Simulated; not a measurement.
# GaFe3: magnetic states, part 2 of 2

Aim, for GaFe3: sweep the held total moment.

DFT PBE, scalar-relativistic, plane waves, PAW. The steps go on from the part before.

**7. Held total moment: 7.5 μB**

input.yaml

```yaml
crystal:
  lattice:
    - [3.701, 0.0, 0.0]
    - [0.0, 3.701, 0.0]
    - [0.0, 0.0, 3.701]
  atoms:
    - { symbol: Ga, position: [0.0, 0.0, 0.0] }
    - { symbol: Fe, position: [0.0, 0.5, 0.5] }
    - { symbol: Fe, position: [0.5, 0.0, 0.5] }
    - { symbol: Fe, position: [0.5, 0.5, 0.0] }
basis:
  ecutwfc: 420
kpoints:
  mp_grid: { grid: [12, 12, 12] }
hamiltonian:
  xc: pbe
scf:
  occupations: { method: gaussian, width: 0.1 }
  lower_state_search: "off"
output:
  forces: true
  stress: true
  eigenvalues: true
magnetization:
  spin_polarized: true
  initial_magnetization: 7.5
  spin_locking: { lock_magnetization: hard }
```

The run is started by

```
> dft run input.yaml --threads 1 --pin off --max-ram 2560MiB --backend cpu --events-out ev --progress --plain --runs-dir out
```

Standard output, shortened:

```text
Warning: output.stress: scf.convergence.dr2_threshold = 1e-7 eV (the SCF's general default) is looser than the 4e-10 eV advised for a printed stress (1e-10 eV for each atom of the cell: 4). What an SCF threshold leaves in a stress goes as its square root, and in the free energy as the [...]
Warning: RAYON_NUM_THREADS=1 ignored (pool sized by the plan → 1); use --threads N
[...]
Pseudopotentials: kind: paw
Pseudopotential: Ga, paw, valence charge 13, recommended cutoff 420 eV (normal), Ga.paw
Pseudopotential: Fe, paw, valence charge 16, recommended cutoff 420 eV (normal), Fe.paw
Functional definition: PBE
[...]
Crystal: 4 atoms, lattice volume = 50.694 Å³
Basis set: ecut = 420 eV, 1021 PW (Γ), exchange–correlation on 50×50×50 points (8 copies of the dense FFT grid, shifted against one another)
Bands: 42, of which v1, the nominal top of the filled ones, is band 31 counted from 1 (30 counted from 0)
Symmetry: 48 space group operations
Space group: Pm-3m (ITA 221), of the structure as read, at distance tolerance 3.7e-5 Å
[...]
Magnetization: 7.5000 μB (34.2500 up, 26.7500 down)
Absolute magnetization: 7.9574 μB (∫|ρ↑−ρ↓|, with the PAW one-centre terms)
Spin contamination: 0.1510 ħ² per cell (⟨S²⟩ above its minimum at these occupations)
Per-site moments (μB) at R_I (Å): [(-0.09083541191702534, 1.0795134063332077), (2.5518927313645423, 1.0795134063332077), (2.551892731364545, 1.0795134063332077), (2.5518927313645454, 1.0795134063332077)]
Free energy (F): -17224.867813 eV
[...]
E sigma→0 (E₀):  -17224.860874 eV
Entropy (-TS):   -0.013879 eV (-3.470 meV/atom)
Fermi energy:    16.440174 (↑ 16.739408, ↓ 16.140940) eV
[...]
--- Forces (eV/Å), atoms counted from 1 ---
  atom   1  Ga    -0.00000000     0.00000000    -0.00000000
  atom   2  Fe     0.00000000     0.00000000     0.00000000
  atom   3  Fe     0.00000000    -0.00000000     0.00000000
  atom   4  Fe     0.00000000    -0.00000000     0.00000000
[...]
--- Stress (GPa, compression-positive) ---
       -3.742077      -0.000000       0.000000
       -0.000000      -3.742077       0.000000
        0.000000      -0.000000      -3.742077
  P = ⅓ Tr σ = -3.7421 GPa (-37.421 kbar)
--- Band table (eV; the first three rows and the last of 168) ---
[...]
```

It took 32 s on 1 thread of Arm Neoverse V1, shared host; peak memory 0.5 GiB.

Read-out: -4306.2152 eV/atom at zero smearing, pressure -3.74 GPa and no gap on the mesh. Site moments in spheres: Ga -0.09, Fe +2.55 (×3) μB; cell moment 7.50 μB.

**8. Held total moment: 9.38 μB**

Edit input.yaml of step 7 so:

```diff
@@ -25,3 +25,3 @@
   spin_polarized: true
-  initial_magnetization: 7.5
+  initial_magnetization: 9.38
   spin_locking: { lock_magnetization: hard }
```

The run is started by

```
> dft run input.yaml --threads 1 --pin off --max-ram 2560MiB --backend cpu --events-out ev --progress --plain --runs-dir out
```

Standard output, shortened:

```text
Warning: output.stress: scf.convergence.dr2_threshold = 1e-7 eV (the SCF's general default) is looser than the 4e-10 eV advised for a printed stress (1e-10 eV for each atom of the cell: 4). What an SCF threshold leaves in a stress goes as its square root, and in the free energy as the [...]
Warning: RAYON_NUM_THREADS=1 ignored (pool sized by the plan → 1); use --threads N
[...]
Pseudopotentials: kind: paw
Pseudopotential: Ga, paw, valence charge 13, recommended cutoff 420 eV (normal), Ga.paw
Pseudopotential: Fe, paw, valence charge 16, recommended cutoff 420 eV (normal), Fe.paw
Functional definition: PBE
[...]
Crystal: 4 atoms, lattice volume = 50.694 Å³
Basis set: ecut = 420 eV, 1021 PW (Γ), exchange–correlation on 50×50×50 points (8 copies of the dense FFT grid, shifted against one another)
Bands: 43, of which v1, the nominal top of the filled ones, is band 31 counted from 1 (30 counted from 0)
Symmetry: 48 space group operations
Space group: Pm-3m (ITA 221), of the structure as read, at distance tolerance 3.7e-5 Å
[...]
Magnetization: 9.3800 μB (35.1900 up, 25.8100 down)
Absolute magnetization: 9.4161 μB (∫|ρ↑−ρ↓|, with the PAW one-centre terms)
Spin contamination: 0.1069 ħ² per cell (⟨S²⟩ above its minimum at these occupations)
Per-site moments (μB) at R_I (Å): [(0.033215143288038894, 1.0795134063332077), (3.0325767071346568, 1.0795134063332077), (3.032576707134655, 1.0795134063332077), (3.0325767071346554, 1.0795134063332077)]
Free energy (F): -17223.790885 eV
[...]
E sigma→0 (E₀):  -17223.777662 eV
Entropy (-TS):   -0.026446 eV (-6.612 meV/atom)
Fermi energy:    16.846386 (↑ 17.744933, ↓ 15.947840) eV
[...]
--- Forces (eV/Å), atoms counted from 1 ---
  atom   1  Ga    -0.00000000     0.00000000     0.00000000
  atom   2  Fe     0.00000000    -0.00000000    -0.00000000
  atom   3  Fe     0.00000000    -0.00000000     0.00000000
  atom   4  Fe     0.00000000    -0.00000000    -0.00000000
[...]
--- Stress (GPa, compression-positive) ---
        7.942707       0.000000       0.000000
        0.000000       7.942707      -0.000000
        0.000000       0.000000       7.942707
  P = ⅓ Tr σ = 7.9427 GPa (79.427 kbar)
--- Band table (eV; the first three rows and the last of 168) ---
[...]
```

Wall time 33 s (1 thread of Arm Neoverse V1, shared host); peak memory 0.52 GiB.

Read-out: -4305.9444 eV/atom at zero smearing, pressure 7.94 GPa and no gap on the mesh. Site moments in spheres: Fe +3.03 (×3) μB; cell moment 9.38 μB.

**9. Held total moment set to 11.25 μB**

Edit input.yaml of step 8 so:

```diff
@@ -25,3 +25,3 @@
   spin_polarized: true
-  initial_magnetization: 9.38
+  initial_magnetization: 11.25
   spin_locking: { lock_magnetization: hard }
```

The run is started by

```
> dft run input.yaml --threads 1 --pin off --max-ram 2560MiB --backend cpu --events-out ev --progress --plain --runs-dir out
```

Standard output, shortened:

```text
[...]
SCF converged after 10 iterations
Stability checked in part: among states of this total moment the steps that led to this state did not find it unstable. No probe was made; neither looks for a lower state of another moment (fixed_total_moment; see scf.lower_state_search)
Magnetization: 11.2500 μB (36.1250 up, 24.8750 down)
Absolute magnetization: 11.2561 μB (∫|ρ↑−ρ↓|, with the PAW one-centre terms)
Spin contamination: 0.0580 ħ² per cell (⟨S²⟩ above its minimum at these occupations)
Per-site moments (μB) at R_I (Å): [(0.2361347819458247, 1.0795134063332077), (3.443860116468594, 1.0795134063332077), (3.44386011646859, 1.0795134063332077), (3.4438601164685902, 1.0795134063332077)]
Free energy (F): -17221.239574 eV
[...]
E sigma→0 (E₀):  -17221.230744 eV
Entropy (-TS):   -0.017661 eV (-4.415 meV/atom)
Fermi energy:    17.555459 (↑ 19.424580, ↓ 15.686339) eV
[...]
--- Forces (eV/Å), atoms counted from 1 ---
  atom   1  Ga    -0.00000000    -0.00000000    -0.00000000
  atom   2  Fe     0.00000000     0.00000000     0.00000000
  atom   3  Fe    -0.00000000    -0.00000000     0.00000000
  atom   4  Fe     0.00000000    -0.00000000    -0.00000000
[...]
--- Stress (GPa, compression-positive) ---
       23.655834      -0.000000       0.000000
        0.000000      23.655834       0.000000
        0.000000       0.000000      23.655834
  P = ⅓ Tr σ = 23.6558 GPa (236.558 kbar)
--- Band table (eV; the first three rows and the last of 168) ---
[...]
```

Run time: 26 s. Hardware: 1 thread of Arm Neoverse V1, shared host; peak memory 0.51 GiB.

Read-out: -4305.3077 eV/atom at zero smearing, pressure 23.66 GPa and no gap on the mesh. Site moments in spheres: Ga +0.24, Fe +3.44 (×3) μB; cell moment 11.25 μB.

**10. Held total moment: 13.12 μB**

Edit input.yaml of step 9 so:

```diff
@@ -25,3 +25,3 @@
   spin_polarized: true
-  initial_magnetization: 11.25
+  initial_magnetization: 13.12
   spin_locking: { lock_magnetization: hard }
```

The run is started by

```
> dft run input.yaml --threads 1 --pin off --max-ram 2560MiB --backend cpu --events-out ev --progress --plain --runs-dir out
```

Standard output, shortened:

```text
[...]
SCF converged after 11 iterations
Stability checked in part: among states of this total moment the steps that led to this state did not find it unstable. No probe was made; neither looks for a lower state of another moment (fixed_total_moment; see scf.lower_state_search)
an eigenvalue changed by more than its tolerance at an iteration that met the thresholds in force, so the SCF went on 1 time: the last check found none over its tolerance
Magnetization: 13.1200 μB (37.0600 up, 23.9400 down)
Absolute magnetization: 13.1200 μB (∫|ρ↑−ρ↓|, with the PAW one-centre terms)
Spin contamination: 0.0302 ħ² per cell (⟨S²⟩ above its minimum at these occupations)
Per-site moments (μB) at R_I (Å): [(0.40706429177309844, 1.0795134063332077), (3.8401967161438217, 1.0795134063332077), (3.840196716143822, 1.0795134063332077), (3.840196716143822, 1.0795134063332077)]
Free energy (F): -17216.723343 eV
[...]
E sigma→0 (E₀):  -17216.715363 eV
Entropy (-TS):   -0.015960 eV (-3.990 meV/atom)
Fermi energy:    18.125058 (↑ 20.995764, ↓ 15.254352) eV
[...]
--- Forces (eV/Å), atoms counted from 1 ---
  atom   1  Ga    -0.00000000     0.00000000    -0.00000000
  atom   2  Fe     0.00000000     0.00000000     0.00000000
  atom   3  Fe     0.00000000    -0.00000000     0.00000000
  atom   4  Fe     0.00000000    -0.00000000    -0.00000000
[...]
--- Stress (GPa, compression-positive) ---
       44.932490       0.000000       0.000000
        0.000000      44.932490       0.000000
       -0.000000       0.000000      44.932490
  P = ⅓ Tr σ = 44.9325 GPa (449.325 kbar)
--- Band table (eV; the first three rows and the last of 168) ---
[...]
```

Run time: 33 s. Hardware: 1 thread of Arm Neoverse V1, shared host; peak memory 0.51 GiB.

Read-out: -4304.1788 eV/atom at zero smearing, pressure 44.93 GPa and no gap on the mesh. Site moments in spheres: Ga +0.41, Fe +3.84 (×3) μB; cell moment 13.12 μB.

**11. Held total moment: 15 μB**

Edit input.yaml of step 10 so:

```diff
@@ -25,3 +25,3 @@
   spin_polarized: true
-  initial_magnetization: 13.12
+  initial_magnetization: 15.0
   spin_locking: { lock_magnetization: hard }
```

The run is started by

```
> dft run input.yaml --threads 1 --pin off --max-ram 2560MiB --backend cpu --events-out ev --progress --plain --runs-dir out
```

Standard output, shortened:

```text
[...]
SCF converged after 10 iterations
Stability checked in part: among states of this total moment the steps that led to this state did not find it unstable. No probe was made; neither looks for a lower state of another moment (fixed_total_moment; see scf.lower_state_search)
Magnetization: 15.0000 μB (38.0000 up, 23.0000 down)
Absolute magnetization: 15.0000 μB (∫|ρ↑−ρ↓|, with the PAW one-centre terms)
Spin contamination: 0.0163 ħ² per cell (⟨S²⟩ above its minimum at these occupations)
Per-site moments (μB) at R_I (Å): [(0.5860297626181008, 1.0795134063332077), (4.212225786840821, 1.0795134063332077), (4.21222578684082, 1.0795134063332077), (4.212225786840823, 1.0795134063332077)]
Free energy (F): -17210.475842 eV
[...]
E sigma→0 (E₀):  -17210.463148 eV
Entropy (-TS):   -0.025389 eV (-6.347 meV/atom)
Fermi energy:    18.655648 (↑ 22.348528, ↓ 14.962768) eV
[...]
--- Forces (eV/Å), atoms counted from 1 ---
  atom   1  Ga    -0.00000000     0.00000000    -0.00000000
  atom   2  Fe     0.00000000    -0.00000000     0.00000000
  atom   3  Fe     0.00000000    -0.00000000    -0.00000000
  atom   4  Fe     0.00000000     0.00000000    -0.00000000
[...]
--- Stress (GPa, compression-positive) ---
       70.181990      -0.000000       0.000000
        0.000000      70.181990       0.000000
        0.000000       0.000000      70.181990
  P = ⅓ Tr σ = 70.1820 GPa (701.820 kbar)
--- Band table (eV; the first three rows and the last of 168) ---
[...]
```

It took 26 s on 1 thread of Arm Neoverse V1, shared host; peak memory 0.52 GiB.

Result: -4302.6158 eV/atom at zero smearing, pressure 70.18 GPa and no gap on the mesh. Site moments in spheres: Ga +0.59, Fe +4.21 (×3) μB; cell moment 15.00 μB.

**12. The sweep of the held total moment side by side**

The total moment of the cell is held at each value, at fixed atoms.

```csv
held moment (μB/cell),energy above the lowest (meV/atom),pressure (GPa)
0.00,435,-19.7
1.88,356,-17.9
3.75,204,-15.5
5.62,54.8,-11.2
7.50,0.00,-3.7
9.38,271,7.9
11.25,908,23.7
13.12,2036,44.9
15.00,3599,70.2
```

**13. Outcome**

This closing draws on all 2 parts.

```
                    quantity         value
held moment of lowest energy  7.50 μB/cell
```

In words: The energy is lowest at 7.50 μB per cell on this grid, 435 meV/atom under the state without net moment. The pressure climbs by 89.9 GPa from the first to the last point: a larger moment wants a larger cell.
